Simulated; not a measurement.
# BiPO4: a trial structure relaxed, part 2 of 4

Aim: relax BiPO4 from this start, structure reported for this formula (P2_1/m, No. 11), and see where it ends.

DFT PBE, scalar-relativistic, plane waves, PAW.

## 3. A loose first relaxation

File input.yaml:

```yaml
crystal:
  lattice:
    - [4.7089996173, 0.0, 0.0]
    - [0.0, 7.073, 0.0]
    - [-0.5294484694, 0.0, 4.8421405719]
  atoms:
    - { symbol: Bi, position: [0.1675, 0.75, 0.14343] }
    - { symbol: Bi, position: [0.8325, 0.25, 0.85657] }
    - { symbol: P, position: [0.3042, 0.25, 0.3736] }
    - { symbol: P, position: [0.6958, 0.75, 0.6264] }
    - { symbol: O, position: [0.23, 0.25, 0.678] }
    - { symbol: O, position: [0.77, 0.75, 0.322] }
    - { symbol: O, position: [0.368, 0.75, 0.599] }
    - { symbol: O, position: [0.632, 0.25, 0.401] }
    - { symbol: O, position: [0.174, 0.421, 0.208] }
    - { symbol: O, position: [0.826, 0.921, 0.792] }
    - { symbol: O, position: [0.826, 0.579, 0.792] }
    - { symbol: O, position: [0.174, 0.079, 0.208] }
basis:
  ecutwfc: 420
kpoints:
  mp_grid: { grid: [4, 4, 4] }
hamiltonian:
  xc: pbe
scf:
  occupations: { method: gaussian, width: 0.1 }
  lower_state_search: "off"
output:
  forces: true
  stress: true
  eigenvalues: true
relax:
  adjacent_minimum: "off"
  f_tol: 0.04
  max_steps: 70
  cell: { stress_tol: 0.4 }
```

Started as:

```
> dft run input.yaml --threads 1 --pin off --max-ram 2560MiB --backend cpu --events-out ev --progress --plain --runs-dir out
```

The program printed:

```text
Warning: RAYON_NUM_THREADS=1 ignored (pool sized by the plan → 1); use --threads N
Engine: dft, aarch64-unknown-linux-gnu
Pseudopotentials: kind: paw
Pseudopotential: Bi, paw, valence charge 15, recommended cutoff 420 eV (normal), Bi.paw
Pseudopotential: P, paw, valence charge 5, recommended cutoff 420 eV (normal), P.paw
Pseudopotential: O, paw, valence charge 6, recommended cutoff 420 eV (normal), O.paw
Functional definition: PBE
  parameter kappa = 0.804
  parameter beta = 0.06672455060314922
  exchange = pbe_x(kappa = kappa, mu = beta*pi^2/3)
  correlation = pbe_c(beta = beta)
Crystal: 12 atoms, lattice volume = 161.276 Å³
Basis set: ecut = 420 eV, 3135 PW (Γ), exchange–correlation on 64×96×72 points (8 copies of the dense FFT grid, shifted against one another)
Bands: 56, of which v1, the nominal top of the filled ones, is band 44 counted from 1 (43 counted from 0)
Symmetry: 4 space group operations
Space group: P21/m (ITA 11), of the structure as read, at distance tolerance 5.4e-5 Å
k-points: 30 of 64
Non-local potential: Bi, projectors of the file, l = 0: 2, l = 1: 2, l = 2: 2, l = 3: 2
Non-local potential: P, projectors of the file, l = 0: 2, l = 1: 2, l = 2: 2
Non-local potential: O, projectors of the file, l = 0: 2, l = 1: 2, l = 2: 1
PAW form: soft (Blöchl's): semilocal exchange-correlation on the pseudo side does not see the compensation charge
PAW one-centre angular grid: Bi, 590 points (default); XC on 64 Gauss nodes
PAW one-centre angular grid: P, 110 points (default); XC on 64 Gauss nodes
PAW one-centre angular grid: O, 110 points (default); XC on 64 Gauss nodes
Initial density: superposition of atomic densities (neutral atoms: chi_scale 0, normalization atom), corrected by the library's trained network
Initial wavefunctions: pseudopotential atomic-orbital guess
Functional: x = pbe(κ = 0.804, μ = 0.2195149727645171), c = pbe(β = 0.06672455060314922)
SCF iter   1: F=—  HF=-30847.100010 eV  |F-HF|=—  |Δ(HF+E_count)|=         —  Δρ=1.77e-3  dr2=2.32e-3  ethr=1.77e-3  ⟨swp⟩=7.2  Hψ=8131  notcnv=0  defer=35
preconditioner: auto → Resta (q_TF=auto, 2.466 Å⁻¹)  ε∞=3.3  [insulator: Δε(μ)=4.085 eV  Ē_g=18.129 eV  σ=0.100 eV  W_gap=1.00  n_scr=36 (ndim 8)  ℏωp=27.4 eV  f_vac=0.086  D(μ)=0.00/eV (n_scr^D=0)  ε∞_Penn≈3.3]
SCF iter   2: F=—  HF=-30847.103042 eV  |F-HF|=—  |Δ(HF+E_count)|=   3.03e-3  Δρ=8.69e-4  dr2=4.28e-4  ethr=2.63e-6  ⟨swp⟩=3.0  Hψ=3595  notcnv=0  defer=53
SCF iter   3: F=—  HF=-30847.103759 eV  |F-HF|=—  |Δ(HF+E_count)|=   7.16e-4  Δρ=4.18e-4  dr2=1.05e-4  ethr=4.86e-7  ⟨swp⟩=2.0  Hψ=2165  notcnv=0  defer=53
SCF iter   4: F=—  HF=-30847.104035 eV  |F-HF|=—  |Δ(HF+E_count)|=   2.76e-4  Δρ=9.78e-5  dr2=1.48e-5  ethr=1.20e-7  ⟨swp⟩=2.0  Hψ=2527  notcnv=0  defer=53
SCF iter   5: F=—  HF=-30847.103978 eV  |F-HF|=—  |Δ(HF+E_count)|=   5.64e-5  Δρ=3.12e-5  dr2=1.65e-6  ethr=1.68e-8  ⟨swp⟩=2.0  Hψ=2360  notcnv=0  defer=53
SCF iter   6: F=—  HF=-30847.103980 eV  |F-HF|=—  |Δ(HF+E_count)|=   1.45e-6  Δρ=2.03e-5  dr2=5.01e-7  ethr=1.88e-9  ⟨swp⟩=2.1  Hψ=2670  notcnv=0  defer=53
SCF iter   7: F=-30847.103980 eV  HF=-30847.103980 eV  |F-HF|=3.05e-8  |Δ(HF+E_count)|=   2.89e-8  Δρ=4.50e-6  dr2=2.82e-8  ethr=1.14e-10  ⟨swp⟩=12.6  Hψ=9628  notcnv=0
SCF 1 converged in 7 iterations: F = -30847.103980 eV  dr2 = 2.82e-8
relax step   1: F+E_penalty+E_count = -30847.10397969 eV  Δ(F+E_penalty+E_count) = +0.000e0 eV  max|allowed force component| = 4.151e-1 eV/Å  Δτ_max = 0.0000 Å  P = +6.253 GPa  Ω = 161.276 Å³  (7 SCF iters, dr2 threshold 1.00e-7 eV, accepted)
Crystal: 12 atoms, lattice volume = 177.329 Å³
Basis set: ecut = 420 eV, 3451 PW (Γ), exchange–correlation on 64×96×72 points (8 copies of the dense FFT grid, shifted against one another)
Initial density: handed on by an earlier stage of this run
Initial wavefunctions: those handed on with the density
iter 1 solved again at ethr=3.11e-4 eV; its pass at ethr=3.10e-3 eV (dr2=2.74e-1 eV) is discarded
SCF iter   1: F=—  HF=-30847.151634 eV  |F-HF|=—  |Δ(HF+E_count)|=         —  Δρ=1.35e-2  dr2=2.72e-1  ethr=3.11e-4  ⟨swp⟩=2.6  Hψ=10316  notcnv=0
preconditioner: auto → Resta (q_TF=auto, 2.428 Å⁻¹)  ε∞=3.2  [insulator: Δε(μ)=3.888 eV  Ē_g=17.683 eV  σ=0.100 eV  W_gap=1.00  n_scr=40 (ndim 8)  ℏωp=26.2 eV  f_vac=0.137  D(μ)=0.00/eV (n_scr^D=0)  ε∞_Penn≈3.2]
SCF iter   2: F=—  HF=-30847.088630 eV  |F-HF|=—  |Δ(HF+E_count)|=   6.30e-2  Δρ=6.25e-3  dr2=4.79e-2  ethr=3.09e-4  ⟨swp⟩=2.4  Hψ=2869  notcnv=0
SCF iter   3: F=—  HF=-30847.085245 eV  |F-HF|=—  |Δ(HF+E_count)|=   3.39e-3  Δρ=2.25e-3  dr2=8.38e-3  ethr=5.44e-5  ⟨swp⟩=2.2  Hψ=2992  notcnv=0
SCF iter   4: F=—  HF=-30847.085073 eV  |F-HF|=—  |Δ(HF+E_count)|=   1.72e-4  Δρ=7.60e-4  dr2=1.03e-3  ethr=9.52e-6  ⟨swp⟩=2.0  Hψ=2473  notcnv=0
SCF iter   5: F=—  HF=-30847.085697 eV  |F-HF|=—  |Δ(HF+E_count)|=   6.24e-4  Δρ=2.02e-4  dr2=6.92e-5  ethr=1.17e-6  ⟨swp⟩=2.0  Hψ=2552  notcnv=0
SCF iter   6: F=—  HF=-30847.085778 eV  |F-HF|=—  |Δ(HF+E_count)|=   8.13e-5  Δρ=2.09e-4  dr2=6.25e-5  ethr=7.87e-8  ⟨swp⟩=2.9  Hψ=2875  notcnv=0
SCF iter   7: F=—  HF=-30847.085771 eV  |F-HF|=—  |Δ(HF+E_count)|=   7.08e-6  Δρ=2.88e-5  dr2=1.31e-6  ethr=7.10e-8  ⟨swp⟩=2.0  Hψ=2530  notcnv=0  defer=1
SCF iter   8: F=-30847.085773 eV  HF=-30847.085773 eV  |F-HF|=1.58e-7  |Δ(HF+E_count)|=   1.83e-6  Δρ=8.67e-6  dr2=1.43e-7  ethr=1.36e-9  ⟨swp⟩=10.5  Hψ=8214  notcnv=0
SCF 2 converged in 8 iterations: F = -30847.085773 eV  dr2 = 1.43e-7
relax step   2: F+E_penalty+E_count = -30847.08577294 eV  Δ(F+E_penalty+E_count) = +1.821e-2 eV  max|allowed force component| = 5.771e-1 eV/Å  Δτ_max = 0.0767 Å  P = -1.751 GPa  Ω = 177.329 Å³  energy of the carried Pulay correction = -5.820e-2 eV  (8 SCF iters, dr2 threshold 1.20e-6 eV, accepted)
Crystal: 12 atoms, lattice volume = 170.741 Å³
Basis set: ecut = 420 eV, 3319 PW (Γ), exchange–correlation on 64×96×72 points (8 copies of the dense FFT grid, shifted against one another)
iter 1 solved again at ethr=4.37e-5 eV; its pass at ethr=3.10e-3 eV (dr2=3.84e-2 eV) is discarded
SCF iter   1: F=—  HF=-30847.217885 eV  |F-HF|=—  |Δ(HF+E_count)|=         —  Δρ=5.32e-3  dr2=3.78e-2  ethr=4.37e-5  ⟨swp⟩=2.6  Hψ=8493  notcnv=0
preconditioner: auto → Resta (q_TF=auto, 2.443 Å⁻¹)  ε∞=3.2  [insulator: Δε(μ)=3.956 eV  Ē_g=17.887 eV  σ=0.100 eV  W_gap=1.00  n_scr=36 (ndim 8)  ℏωp=26.7 eV  f_vac=0.097  D(μ)=0.00/eV (n_scr^D=0)  ε∞_Penn≈3.2]
SCF iter   2: F=—  HF=-30847.209950 eV  |F-HF|=—  |Δ(HF+E_count)|=   7.93e-3  Δρ=2.63e-3  dr2=7.01e-3  ethr=4.29e-5  ⟨swp⟩=2.9  Hψ=3098  notcnv=0
SCF iter   3: F=—  HF=-30847.209289 eV  |F-HF|=—  |Δ(HF+E_count)|=   6.61e-4  Δρ=8.08e-4  dr2=9.63e-4  ethr=7.97e-6  ⟨swp⟩=2.6  Hψ=3035  notcnv=0
SCF iter   4: F=—  HF=-30847.209285 eV  |F-HF|=—  |Δ(HF+E_count)|=   4.33e-6  Δρ=2.64e-4  dr2=1.10e-4  ethr=1.09e-6  ⟨swp⟩=2.0  Hψ=2545  notcnv=0
SCF iter   5: F=—  HF=-30847.209325 eV  |F-HF|=—  |Δ(HF+E_count)|=   4.04e-5  Δρ=8.26e-5  dr2=9.78e-6  ethr=1.25e-7  ⟨swp⟩=2.0  Hψ=2437  notcnv=0
SCF iter   6: F=—  HF=-30847.209334 eV  |F-HF|=—  |Δ(HF+E_count)|=   9.09e-6  Δρ=6.53e-5  dr2=5.90e-6  ethr=1.11e-8  ⟨swp⟩=2.0  Hψ=2724  notcnv=0
SCF iter   7: F=-30847.209335 eV  HF=-30847.209334 eV  |F-HF|=2.11e-7  |Δ(HF+E_count)|=   6.29e-8  Δρ=8.71e-6  dr2=1.15e-7  ethr=1.36e-9  ⟨swp⟩=7.4  Hψ=8142  notcnv=0
SCF 3 converged in 7 iterations: F = -30847.209335 eV  dr2 = 1.15e-7
relax step   3: F+E_penalty+E_count = -30847.20933462 eV  Δ(F+E_penalty+E_count) = -1.236e-1 eV  max|allowed force component| = 3.167e-1 eV/Å  Δτ_max = 0.0371 Å  P = +0.762 GPa  Ω = 170.741 Å³  energy of the carried Pulay correction = -3.499e-2 eV  (7 SCF iters, dr2 threshold 1.20e-6 eV, accepted)
[... 11 lines left out ...]
relax step   4: F+E_penalty+E_count = -30847.22300515 eV  Δ(F+E_penalty+E_count) = -1.367e-2 eV  max|allowed force component| = 1.357e-1 eV/Å  Δτ_max = 0.0242 Å  P = +0.650 GPa  Ω = 169.796 Å³  energy of the carried Pulay correction = -3.159e-2 eV  (6 SCF iters, dr2 threshold 1.20e-6 eV, accepted)
[... 11 lines left out ...]
relax step   5: F+E_penalty+E_count = -30847.23538938 eV  Δ(F+E_penalty+E_count) = -1.238e-2 eV  max|allowed force component| = 2.380e-1 eV/Å  Δτ_max = 0.0482 Å  P = +0.462 GPa  Ω = 168.920 Å³  energy of the carried Pulay correction = -2.842e-2 eV  (6 SCF iters, dr2 threshold 1.20e-6 eV, accepted)
[... 11 lines left out ...]
relax step   6: F+E_penalty+E_count = -30847.24148665 eV  Δ(F+E_penalty+E_count) = -6.097e-3 eV  max|allowed force component| = 1.079e-1 eV/Å  Δτ_max = 0.0397 Å  P = +0.012 GPa  Ω = 168.470 Å³  energy of the carried Pulay correction = -2.678e-2 eV  (6 SCF iters, dr2 threshold 1.20e-6 eV, accepted)
[... 10 lines left out ...]
relax step   7: F+E_penalty+E_count = -30847.24304257 eV  Δ(F+E_penalty+E_count) = -1.556e-3 eV  max|allowed force component| = 3.336e-2 eV/Å  Δτ_max = 0.0231 Å  P = +0.029 GPa  Ω = 168.300 Å³  energy of the carried Pulay correction = -2.616e-2 eV  (5 SCF iters, dr2 threshold 7.28e-7 eV, accepted)
[... 11 lines left out ...]
relax step   8: F+E_penalty+E_count = -30847.27757830 eV  Δ(F+E_penalty+E_count) = -3.454e-2 eV  max|allowed force component| = 3.294e-2 eV/Å  Δτ_max = 0.0000 Å  P = +0.368 GPa  Ω = 168.300 Å³  stress off target by 4.39e-1 GPa  SCF on the basis re-selected at this cell (its energy is not comparable with the rows above)  (6 SCF iters)
[... 12 lines left out ...]
relax step   9: F+E_penalty+E_count = -30847.27517523 eV  Δ(F+E_penalty+E_count) = +2.403e-3 eV  max|allowed force component| = 8.830e-3 eV/Å  Δτ_max = 0.0148 Å  P = +0.066 GPa  Ω = 169.339 Å³  energy of the carried Pulay correction = -3.908e-3 eV  (6 SCF iters, dr2 threshold 4.82e-7 eV, accepted)
iter 1 solved again at ethr=3.19e-7 eV; its pass at ethr=3.10e-3 eV (dr2=2.80e-4 eV) is discarded
SCF iter   1: F=—  HF=-30847.278672 eV  |F-HF|=—  |Δ(HF+E_count)|=         —  Δρ=9.49e-5  dr2=9.98e-7  ethr=3.19e-7  ⟨swp⟩=4.3  Hψ=13645  notcnv=0
preconditioner: auto → Resta (q_TF=auto, 2.446 Å⁻¹)  ε∞=3.3  [insulator: Δε(μ)=3.843 eV  Ē_g=17.810 eV  σ=0.100 eV  W_gap=1.00  n_scr=36 (ndim 8)  ℏωp=26.8 eV  f_vac=0.100  D(μ)=0.00/eV (n_scr^D=0)  ε∞_Penn≈3.3]
SCF iter   2: F=—  HF=-30847.278955 eV  |F-HF|=—  |Δ(HF+E_count)|=   2.83e-4  Δρ=4.76e-5  dr2=3.12e-7  ethr=1.13e-9  ⟨swp⟩=2.6  Hψ=3129  notcnv=0
SCF iter   3: F=—  HF=-30847.279023 eV  |F-HF|=—  |Δ(HF+E_count)|=   6.79e-5  Δρ=1.34e-5  dr2=6.35e-8  ethr=3.55e-10  ⟨swp⟩=2.0  Hψ=2507  notcnv=0
SCF iter   4: F=-30847.279027 eV  HF=-30847.279027 eV  |F-HF|=2.95e-8  |Δ(HF+E_count)|=   4.08e-6  Δρ=1.61e-6  dr2=4.51e-9  ethr=8.73e-12  ⟨swp⟩=8.0  Hψ=8649  notcnv=0
SCF 10 converged in 4 iterations: F = -30847.279027 eV  dr2 = 4.51e-9
relax step  10: F+E_penalty+E_count = -30847.27902719 eV  Δ(F+E_penalty+E_count) = -3.852e-3 eV  max|allowed force component| = 8.717e-3 eV/Å  Δτ_max = 0.0000 Å  P = +0.083 GPa  Ω = 169.339 Å³  stress off target by 1.48e-1 GPa  SCF on the basis re-selected at this cell (its energy is not comparable with the rows above)  (4 SCF iters)
basis re-selected at this cell: Δ(F+E_penalty+E_count) = -3.852e-3 eV, ΔP = +0.017 GPa vs the last step (what re-selecting the basis moved, of the pressure what is left beyond the Pulay correction that the steps carried, after the strain that the cell walked since its last selection, with what the two solves' SCF thresholds leave and, on support functions, any second-order correction that the steps lacked; it is no measure of the basis error at this ecutwfc). This SCF's stress stands 1.48e-1 GPa from its target on what of the cell is left free (relax.cell.stress_tol is 4.00e-1 GPa) and its largest allowed force component is 8.72e-3 eV/Å (relax.f_tol is 4.00e-2 eV/Å): within both
SCF converged after 4 iterations
Free energy (F): -30847.279027 eV
Harris-Foulkes:  -30847.279027 eV  (|F-HF|=2.95e-8)
Internal energy: -30847.279027 eV  (E = F + TS)
E sigma→0 (E₀):  -30847.279027 eV
Fermi energy:    7.831839 eV
--- Per-component energies (eV) ---
  E_band       = -390.135927
  E_kinetic    = 2170.396252
  E_local      = -6532.114306  (includes V_loc(G=0)·N_el)
  E_nonlocal   = 1574.759042
  E_hartree    = 2222.607328
  E_xc         = -1023.386462
  E_vxc        = -1172.159699  (∫ρ·V_xc dr)
  E_paw        = -23730.807695  (= ΣΔE_a)
  E_vpaw       = -876.251610  (= ΣTr[D̂ρ^β])
  E_aug_tail   = 0.018839  (compensation charges beyond the density's cutoff)
  E_ewald      = -5528.752025
  E_smearing   = -0.000000  (= −TS)
  E_closure    = -0.000000  (closes the sum)
  Σ components = -30847.279027   (vs F -30847.279027, Δ=0.00e0)
--- Forces (eV/Å), atoms counted from 1 ---
  atom   1  Bi     0.00364620    -0.00000000    -0.00047165
  atom   2  Bi    -0.00364620     0.00000000     0.00047165
  atom   3  P     -0.00641180     0.00000000    -0.00121459
  atom   4  P      0.00641180    -0.00000000     0.00121459
  atom   5  O     -0.00126147    -0.00000000    -0.00251965
  atom   6  O      0.00126147     0.00000000     0.00251965
  atom   7  O     -0.00871725     0.00000000     0.00082088
  atom   8  O      0.00871725    -0.00000000    -0.00082088
  atom   9  O     -0.00300186    -0.00399142     0.00074241
  atom  10  O      0.00300186    -0.00399142    -0.00074241
  atom  11  O      0.00300186     0.00399142    -0.00074241
  atom  12  O     -0.00300186     0.00399142     0.00074241
  max |Σ_I F_I| component: 4.34e-19 eV/Å
--- Stress (GPa, compression-positive) ---
        0.099434      -0.000000      -0.057681
       -0.000000       0.069364       0.000000
       -0.057678       0.000000       0.080100
  P = ⅓ Tr σ = 0.0830 GPa (0.830 kbar)
--- Band table (eV; the first three rows and the last of 30) ---
  k-point 0: bands = ["-16.0295", "-16.0083", "-15.9696", "-15.9123", "-15.8802", "-15.8799", "-15.8764", "-15.8692", "-15.8668", "-15.8601", "-14.5088", "-14.0903", "-11.9511", "-11.8132", "-11.7524", "-11.5287", "-11.5128", "-11.4457", "-4.5101", "-3.8477", "-1.0126", "0.2511", "0.2654", "0.6847", "0.7113", "1.1292", "1.3427", "1.7644", "2.4751", "2.6150", "3.1836", "3.2578", "3.6271", "3.6296", "3.7276", "4.0364", "4.0763", "4.3520", "4.4334", "4.5900", "4.9668", "4.9730", "5.0323", "5.3762", "10.8549", "11.3037", "11.8125", "11.9301", "11.9684", "12.4764", "13.3097", "14.9208", "15.2437", "15.9394", "16.1667", "16.3632"]
  k-point 1: bands = ["-16.0377", "-15.9891", "-15.9774", "-15.9087", "-15.8805", "-15.8803", "-15.8739", "-15.8677", "-15.8652", "-15.8602", "-14.4049", "-14.0806", "-12.2137", "-11.8693", "-11.7319", "-11.4876", "-11.4667", "-11.4599", "-4.2900", "-3.5608", "-1.2649", "0.0116", "0.1151", "0.5243", "0.7781", "0.9073", "1.3281", "1.3844", "2.4029", "2.4560", "2.9458", "3.8137", "3.8210", "3.8939", "3.9303", "3.9927", "4.2315", "4.4028", "4.6074", "4.6332", "5.1151", "5.1308", "5.2287", "5.4017", "10.6066", "10.9619", "11.4576", "11.5100", "11.8939", "12.3559", "14.2498", "15.2030", "15.2043", "15.5935", "15.9726", "16.1442"]
  k-point 2: bands = ["-16.0449", "-15.9863", "-15.9686", "-15.9069", "-15.8811", "-15.8803", "-15.8712", "-15.8685", "-15.8605", "-15.8603", "-14.2510", "-14.1087", "-12.4235", "-11.9624", "-11.7086", "-11.4767", "-11.4633", "-11.4279", "-3.9972", "-3.3010", "-1.3983", "-0.7347", "0.0029", "0.7113", "0.7934", "0.9808", "1.0789", "1.3540", "2.3049", "2.4448", "2.8152", "3.7414", "3.7993", "3.8506", "3.8524", "4.0949", "4.2386", "4.2463", "4.7641", "5.0923", "5.4798", "5.5456", "5.5726", "5.6927", "9.7523", "10.4519", "11.2031", "11.4875", "12.2149", "12.2371", "14.9155", "15.1023", "15.1366", "15.6930", "15.7292", "16.0067"]
  k-point 29: bands = ["-16.0419", "-16.0419", "-15.9534", "-15.9534", "-15.8705", "-15.8705", "-15.8656", "-15.8656", "-15.8573", "-15.8573", "-13.9934", "-13.9934", "-12.1962", "-12.1962", "-11.7615", "-11.7615", "-11.4985", "-11.4985", "-3.7394", "-3.7394", "-1.6175", "-1.6175", "0.7870", "0.7870", "1.1020", "1.1020", "1.8166", "1.8166", "2.4854", "2.4854", "2.6570", "2.6570", "3.6710", "3.6710", "3.6929", "3.6929", "4.8515", "4.8515", "5.1162", "5.1162", "5.4577", "5.4577", "5.6321", "5.6321", "10.7066", "10.7066", "10.9697", "10.9697", "11.7641", "11.7641", "14.9905", "14.9905", "15.4297", "15.4297", "15.8617", "15.8617"]
--- Relaxed structure (8 steps of the walk, 8 accepted, 2 SCFs on fresh bases) ---
  F+E_penalty+E_count = -30847.27902719 eV   max|allowed force component| = 8.717e-3 eV/Å   (the final SCF, on the basis selected at the relaxed cell)
  cell:  # Å, volume = 169.3392 Å³
    - [4.805932109766189, -6.302188590896953e-18, -0.02838253418958212]
    - [-9.465997775759507e-18, 7.230389762340407, 1.0143873017096221e-17]
    - [-0.5695319256420905, 7.653020942457664e-18, 4.876606714164711]
  atoms:
    - { symbol: Bi, position: [0.14861896979504277, 0.75, 0.14560780453673827] }
    - { symbol: Bi, position: [0.8513810302049575, 0.25, 0.8543921954632618] }
    - { symbol: P, position: [0.3149265751883718, 0.25, 0.3650738653792516] }
    - { symbol: P, position: [0.6850734248116285, 0.75, 0.6349261346207484] }
    - { symbol: O, position: [0.25112538906083665, 0.25, 0.66975717417178] }
    - { symbol: O, position: [0.7488746109391635, 0.75, 0.33024282582822] }
    - { symbol: O, position: [0.3622541738983917, 0.75, 0.6206385930329793] }
    - { symbol: O, position: [0.6377458261016083, 0.25, 0.3793614069670207] }
    - { symbol: O, position: [0.17804360626930235, 0.41842565243109436, 0.20088174732027744] }
    - { symbol: O, position: [0.8219563937306976, 0.9184256524310944, 0.7991182526797227] }
    - { symbol: O, position: [0.8219563937306976, 0.5815743475689055, 0.7991182526797227] }
    - { symbol: O, position: [0.17804360626930235, 0.08157434756890564, 0.20088174732027744] }
```

Run time: 2.8 min. Hardware: 1 thread of Arm Neoverse V2, shared host; peak memory 0.53 GiB.

Step by step:

```csv
step,E - E(step 1) (eV/cell),largest force component (eV/Å),pressure (GPa),volume (Å³)
1,0.0000,0.4151,6.25,161.28
2,0.0182,0.5771,-1.75,177.33
3,-0.1054,0.3167,0.76,170.74
4,-0.1190,0.1357,0.65,169.80
5,-0.1314,0.2380,0.46,168.92
6,-0.1375,0.1079,0.01,168.47
7,-0.1391,0.0334,0.03,168.30
8,-0.1736,0.0329,0.37,168.30
9,-0.1712,0.0088,0.07,169.34
10,-0.1750,0.0087,0.08,169.34
```

Step 1 is the start. Steps 8, 10 each repeat the geometry before them on a plane-wave basis chosen anew, so the energy can jump there without any move. The walk judges its steps with a correction for the finite basis (Pulay term) that this column leaves out, so accepted steps can climb here and lower ones be refused.

|  | before | after | change |
| --- | --- | --- | --- |
| a (Å) | 4.709 | 4.806 | +2.1 % |
| b (Å) | 7.073 | 7.230 | +2.2 % |
| c (Å) | 4.871 | 4.910 | +0.8 % |
| β (°) | 96.24 | 97.00 | +0.8 % |
| volume (Å³/atom) | 13.44 | 14.11 | +5.0 % |
| shortest distance (Å) | 1.535 | 1.544 | +0.6 % |
| space group (0.01 Å) | P2_1/m | P2_1/m | same |

Forces and stress were held to the start's 4 operations: a distortion of lower symmetry was not tested.

[end of part 2 of 4]
